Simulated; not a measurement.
# ZrBr: stress in a strained cell

ZrBr is deformed so: equal xx and yy strain of -2 %. What stress and forces result, by LAPW, PAW and all-electron datasets made for the crystal?

Computed with an electronic-structure code (DFT LDA, scalar-relativistic, unless a step's input says otherwise).

**1. The structure to begin with**

Symmetry: R-3m, No. 166, trigonal system. Conventional cell: a = 3.503 Å, b = 3.503 Å, c = 28.071 Å, α = 90.00°, β = 90.00°, γ = 120.00°. Zr (site symmetry 3m) has 3 Br at 2.74 Å and 3 Zr at 3.13 Å as nearest neighbours. Br (site symmetry 3m) has 3 Zr at 2.74 Å as nearest neighbours.

As a file:

```xyz
4
Lattice="1.7516 1.0113 9.3570 -1.7516 1.0113 9.3570 0.0000 -2.0225 9.3570" Properties=species:S:1:pos:R:3 pbc="T T T"
Zr    0.0000    0.0000    5.8725
Zr    0.0000    0.0000   22.1985
Br    0.0000    0.0000   10.9954
Br    0.0000    0.0000   17.0756
```

Atoms are numbered in the order of the input: Zr1, Zr2, Br3, Br4.

**2. The deformed structure**

Space group R-3m before, R-3m after.

**3. All-electron LAPW**

The input, input.yaml:

```yaml
crystal:
  lattice:
    - [1.7165203596, 0.9910334917, 9.357]
    - [-1.7165203596, 0.9910334917, 9.357]
    - [0.0, -1.9820669834, 9.357]
  atoms:
    - { symbol: Zr, position: [0.2092, 0.2092, 0.2092] }
    - { symbol: Zr, position: [0.7908, 0.7908, 0.7908] }
    - { symbol: Br, position: [0.3917, 0.3917, 0.3917] }
    - { symbol: Br, position: [0.6083, 0.6083, 0.6083] }
kpoints:
  mp_grid: { grid: [10, 10, 10] }
  band_path:
    path:
      - [0.0, 0.0, 0.0]
      - [0.5, 0.5, 0.5]
      - [0.8258548738, 0.1741451262, 0.5]
      - [0.5, -0.1741451262, 0.1741451262]
      - [0.5, 0.0, 0.0]
      - [0.0, 0.0, 0.0]
      - [0.3370725631, -0.3370725631, 0.0]
      - [0.6629274369, 0.0, 0.3370725631]
      - [0.5, 0.0, 0.5]
    npoints: 5
scf:
  occupations: { method: fermi_dirac, width: 0.02 }
hamiltonian:
  xc: lda
  pseudopotentials: { kind: all_electron, lapw: { basis_error: 0.0005 } }
output:
  forces: true
  stress: true
  eigenvalues: true
```

On the command line:

```console
$ dft run input.yaml --threads 1 --pin off --max-ram 4096MiB --backend cpu --events-out ev --progress --plain --runs-dir out
```

Standard output (excerpt; [...] marks lines left out):

```text
LAPW: plane waves up to 7.990 Å⁻¹, error target 5.0e-4 eV per atom; small_component_spin mean_spin; Br in spheres of 1.336 Å, 25 of its electrons in bands, Dirac shells []; Zr in spheres of 1.372 Å, 30 of its electrons in bands, Dirac shells []
[...]
Pseudopotentials: kind: all_electron
Pseudopotential: Zr, LAPW, valence charge 30, Koelling and Harmon's equation, gaussian nucleus
Pseudopotential: Br, LAPW, valence charge 25, Koelling and Harmon's equation, gaussian nucleus
Functional definition: SPW92
[...]
Crystal: 4 atoms, lattice volume = 95.505 Å³
Basis set: ecut = 243.21970092190026 eV, 839 PW (Γ), FFT grids on a1−a3, a2−a3, a3, exchange–correlation at level 2
Bands: 66, of which v1, the nominal top of the filled ones, is band 55 counted from 1 (54 counted from 0)
Symmetry: 12 space group operations
Space group: R-3m (ITA 166), of the structure as read, at distance tolerance 4.6e-5 Å
k-points: 116 of 1000
[...]
SCF iter   1: F=—  HF=-337319.333222 eV  |F-HF|=—  |Δ(HF+E_count)|=         —  Δρ=3.05e-2  dr2=8.72e0  ethr=7.92e-3  ⟨swp⟩=2.0  Hψ=45728  notcnv=0
[...]
the basis was enlarged: its passes take 477.6 KiB over the memory plan, 1 of 1 planned eigensolver slots
[...]
SCF iter   9: F=-337317.843268 eV  HF=-337317.843268 eV  |F-HF|=2.13e-8  |Δ(HF+E_count)|=   5.80e-7  Δρ=7.13e-6  dr2=4.30e-8  ethr=1.25e-9  ⟨swp⟩=2.2  Hψ=22892  notcnv=0
[...]
NSCF: frozen V_eff on 41 k-points
SCF converged after 9 iterations
Free energy (F): -337317.843268 eV
[...]
E sigma→0 (E₀):  -337317.841633 eV
Entropy (-TS):   -0.003268 eV (-0.817 meV/atom)
Fermi energy:    12.807521 eV
[...]
--- Forces (eV/Å), atoms counted from 1 ---
  atom   1  Zr     0.00000000     0.00000000    -0.42117473
  atom   2  Zr    -0.00000000    -0.00000000     0.42117473
  atom   3  Br     0.00000000     0.00000000    -0.11292992
  atom   4  Br    -0.00000000    -0.00000000     0.11292992
[...]
--- Stress (GPa, compression-positive) ---
        0.233818       0.000000      -0.000000
        0.000000       0.233818       0.000000
       -0.000000       0.000000      -0.943478
  P = ⅓ Tr σ = -0.1586 GPa (-1.586 kbar)
--- Band table (eV; the first three rows and the last of 116) ---
[...]
```

Wall time 3.6 min (1 thread of Arm Neoverse V1, shared host); peak memory 1.2 GiB.

Read from it: pressure -0.16 GPa; no gap; largest force 0.421 eV/Å.

**4. Frozen-core PAW**

The input, input.yaml:

```yaml
crystal:
  lattice:
    - [1.7165203596, 0.9910334917, 9.357]
    - [-1.7165203596, 0.9910334917, 9.357]
    - [0.0, -1.9820669834, 9.357]
  atoms:
    - { symbol: Zr, position: [0.2092, 0.2092, 0.2092] }
    - { symbol: Zr, position: [0.7908, 0.7908, 0.7908] }
    - { symbol: Br, position: [0.3917, 0.3917, 0.3917] }
    - { symbol: Br, position: [0.6083, 0.6083, 0.6083] }
kpoints:
  mp_grid: { grid: [10, 10, 10] }
scf:
  occupations: { method: fermi_dirac, width: 0.02 }
hamiltonian:
  xc: lda
  pseudopotentials: { kind: paw }
output:
  forces: true
  stress: true
  eigenvalues: true
  efg: { contact_densities: true }
```

On the command line:

```console
$ dft run input.yaml --threads 1 --pin off --max-ram 4096MiB --backend cpu --events-out ev --progress --plain --runs-dir out
```

Standard output:

```text
basis.fft_grid_basis auto: the FFT boxes are laid along the combinations [[1, 0, -1], [0, 1, -1], [0, 0, 1]] of the cell's own vectors, 3.433, 3.433 and 9.565 Å long. The dense box has 24×24×64 points. Along the cell's own vectors, as sized, it would have 64×64×64, 7.11 times as many. Of the 12 symmetry operations that the crystal satisfies within crystal.symmetry.tolerance (time reversal apart; of a slab, those that keep its plane) the dense box along the cell's own vectors carries 12, and the one as laid loses 8 of those. basis.fft_grid_basis: typed keeps the cell's own vectors: state it where this run's energies or levels are differenced outside the engine with another run's, or held beside a run that keeps those vectors.
Zr: output.efg is read without spin–orbit coupling, which moves field gradients at and beside such atoms by some per cent and up to a factor of two; PAW files take it under magnetization.noncollinear and magnetization.spin_orbit
Engine: dft
Pseudopotentials: kind: paw
Pseudopotential: Zr, paw, valence charge 12, recommended cutoff 420 eV (normal)
Pseudopotential: Br, paw, valence charge 7, recommended cutoff 420 eV (normal)
[... 1 set-up line as earlier in the session ...]
  exchange = slater_x
  correlation = pw_c
Crystal: 4 atoms, lattice volume = 95.505 Å³
Basis set: ecut = 420 eV, 1861 PW (Γ), FFT grids on a1−a3, a2−a3, a3
Bands: 23, of which v1, the nominal top of the filled ones, is band 19 counted from 1 (18 counted from 0)
[... 2 set-up lines as earlier in the session ...]
k-points: 116 of 1000
Non-local potential: Zr, projectors of the file, l = 0: 3, l = 1: 2, l = 2: 2, l = 3: 2
Non-local potential: Br, projectors of the file, l = 0: 2, l = 1: 2, l = 2: 2
PAW form: soft (Blöchl's): semilocal exchange-correlation on the pseudo side does not see the compensation charge
PAW frozen core: Zr, regenerated for the run's functional, and the local potential with it (the file was generated under x = pbe(κ = 0.804, μ = 0.2195149727645171), c = pbe(β = 0.06672455060314922))
PAW frozen core: Br, regenerated for the run's functional, and the local potential with it (the file was generated under x = pbe(κ = 0.804, μ = 0.2195149727645171), c = pbe(β = 0.06672455060314922))
PAW one-centre angular grid: Zr, 590 points (default); XC on 64 Gauss nodes
PAW one-centre angular grid: Br, 110 points (default); XC on 64 Gauss nodes
Initial density: superposition of atomic densities (neutral atoms: chi_scale 0, normalization atom), corrected by the library's trained network
Initial wavefunctions: pseudopotential atomic-orbital guess
Functional: x = slater, c = lda
SCF iter   1: F=—  HF=-13546.835223 eV  |F-HF|=—  |Δ(HF+E_count)|=         —  Δρ=5.56e-3  dr2=1.24e-2  ethr=1.77e-3  ⟨swp⟩=6.5  Hψ=13584  notcnv=0
preconditioner: auto → LDOS  [metal: Δε(μ)=0.006 eV  Ē_g=7.698 eV  σ=0.020 eV  W_gap=0.08  n_scr=24 (ndim 8)  ℏωp=17.8 eV  f_vac=0.020  D(μ)=2.75/eV (n_scr^D=18)  β→1.0]
SCF iter   2: F=—  HF=-13546.836378 eV  |F-HF|=—  |Δ(HF+E_count)|=   1.16e-3  Δρ=9.88e-4  dr2=1.62e-3  ethr=3.27e-5  ⟨swp⟩=2.2  Hψ=6292  notcnv=0
SCF iter   3: F=—  HF=-13546.836354 eV  |F-HF|=—  |Δ(HF+E_count)|=   2.42e-5  Δρ=6.39e-4  dr2=1.86e-3  ethr=4.26e-6  ⟨swp⟩=2.0  Hψ=4359  notcnv=0
SCF iter   4: F=—  HF=-13546.835957 eV  |F-HF|=—  |Δ(HF+E_count)|=   3.97e-4  Δρ=2.01e-4  dr2=7.15e-5  ethr=4.26e-6  ⟨swp⟩=2.0  Hψ=3457  notcnv=0
SCF iter   5: F=—  HF=-13546.835936 eV  |F-HF|=—  |Δ(HF+E_count)|=   2.08e-5  Δρ=5.00e-5  dr2=5.34e-6  ethr=1.88e-7  ⟨swp⟩=2.0  Hψ=3808  notcnv=0
SCF iter   6: F=—  HF=-13546.835935 eV  |F-HF|=—  |Δ(HF+E_count)|=   7.83e-7  Δρ=1.15e-5  dr2=1.18e-7  ethr=1.41e-8  ⟨swp⟩=2.0  Hψ=3675  notcnv=0
SCF iter   7: F=-13546.835935 eV  HF=-13546.835935 eV  |F-HF|=5.17e-9  |Δ(HF+E_count)|=   9.64e-9  Δρ=2.19e-6  dr2=8.07e-9  ethr=2.63e-10  ⟨swp⟩=5.9  Hψ=11315  notcnv=0
SCF 1 converged in 7 iterations: F = -13546.835935 eV  dr2 = 8.07e-9
SCF converged after 7 iterations
Free energy (F): -13546.835935 eV
Harris-Foulkes:  -13546.835935 eV  (|F-HF|=5.17e-9)
Internal energy: -13546.832668 eV  (E = F + TS)
E sigma→0 (E₀):  -13546.834302 eV
Entropy (-TS):   -0.003267 eV (-0.817 meV/atom)
Fermi energy:    10.611846 eV
--- Per-component energies (eV) ---
  E_band       = -262.599271
  E_kinetic    = 937.559424
  E_local      = -2464.202064  (includes V_loc(G=0)·N_el)
  E_nonlocal   = 312.020155
  E_hartree    = 868.418383
  E_xc         = -845.254569
  E_vxc        = -593.297629  (∫ρ·V_xc dr)
  E_paw        = -10019.912540  (= ΣΔE_a)
  E_vpaw       = -191.512312  (= ΣTr[D̂ρ^β])
  E_aug_tail   = 0.000047  (compensation charges beyond the density's cutoff)
  E_ewald      = -2336.615328
  E_core_change = 1.153824  (= ΣΔE_core)
  E_smearing   = -0.003267  (= −TS)
  E_closure    = 0.000000  (closes the sum)
  Σ components = -13546.835935   (vs F -13546.835935, Δ=0.00e0)
--- Forces (eV/Å), atoms counted from 1 ---
  atom   1  Zr    -0.00000000    -0.00000000    -0.42029770
  atom   2  Zr     0.00000000     0.00000000     0.42029770
  atom   3  Br     0.00000000     0.00000000    -0.11126659
  atom   4  Br    -0.00000000    -0.00000000     0.11126659
  max |Σ_I F_I| component: 8.33e-17 eV/Å
--- Stress (GPa, compression-positive) ---
        0.215062       0.000000      -0.000000
        0.000000       0.215062      -0.000000
       -0.000000      -0.000000      -0.958975
  P = ⅓ Tr σ = -0.1763 GPa (-1.763 kbar)
--- PAW observables at the nuclei: V_zz in 10²¹ V/m², potentials from the cell's mean, atoms counted from 1 ---
  atom   1  Zr V_zz =    -0.845915   η = 0.0000   by run symmetry: allowed
            electrostatic potential = -5925.188206 V   contact ρ = 488379.447101 e/Å³
  atom   2  Zr V_zz =    -0.845915   η = 0.0000   by run symmetry: allowed
            electrostatic potential = -5925.188206 V   contact ρ = 488379.447101 e/Å³
  atom   3  Br V_zz =    +3.360907   η = 0.0000   by run symmetry: allowed
            electrostatic potential = -4911.327200 V   contact ρ = 291865.947956 e/Å³
  atom   4  Br V_zz =    +3.360907   η = 0.0000   by run symmetry: allowed
            electrostatic potential = -4911.327200 V   contact ρ = 291865.947956 e/Å³
--- Band table (eV; the first three rows and the last of 116) ---
  k-point 0: bands = ["-38.6599", "-38.5626", "-17.1049", "-16.5890", "-16.5232", "-16.5232", "-16.4112", "-16.4112", "-7.0005", "-6.7730", "3.5451", "4.8977", "7.0165", "7.0165", "7.1880", "7.1880", "7.9633", "9.1233", "10.9423", "10.9423", "11.1278", "11.6278", "11.6278"]
  k-point 1: bands = ["-38.6538", "-38.5607", "-17.0878", "-16.6485", "-16.5365", "-16.5071", "-16.4512", "-16.4166", "-6.9310", "-6.7174", "3.6887", "4.9827", "6.5250", "6.5966", "6.9288", "7.1163", "8.2192", "9.0830", "10.6352", "10.9810", "11.2267", "11.6808", "11.7497"]
  k-point 2: bands = ["-38.6373", "-38.5563", "-17.0446", "-16.7640", "-16.5700", "-16.5627", "-16.4934", "-16.4319", "-6.7431", "-6.5668", "4.0525", "5.1598", "5.4576", "5.6034", "6.7182", "6.9046", "8.4785", "9.0177", "10.0966", "11.1130", "11.1965", "11.9007", "12.1193"]
  k-point 115: bands = ["-38.6599", "-38.5626", "-17.1047", "-16.5893", "-16.5232", "-16.5232", "-16.4112", "-16.4112", "-6.9675", "-6.8082", "3.8442", "4.4264", "7.0797", "7.0797", "7.1208", "7.1208", "8.6133", "8.6952", "10.9217", "10.9217", "11.1643", "11.6682", "11.6682"]
```

Run time: 16 s. Hardware: 1 thread of Arm Neoverse V1, shared host; peak memory 0.5 GiB.

In short: pressure -0.18 GPa; no gap; largest force 0.420 eV/Å; Vzz Zr1 -0.85 (η = 0.00), Br3 3.36 (η = 0.00) (10²¹ V/m²).

(Continued in part 2 of 2.)
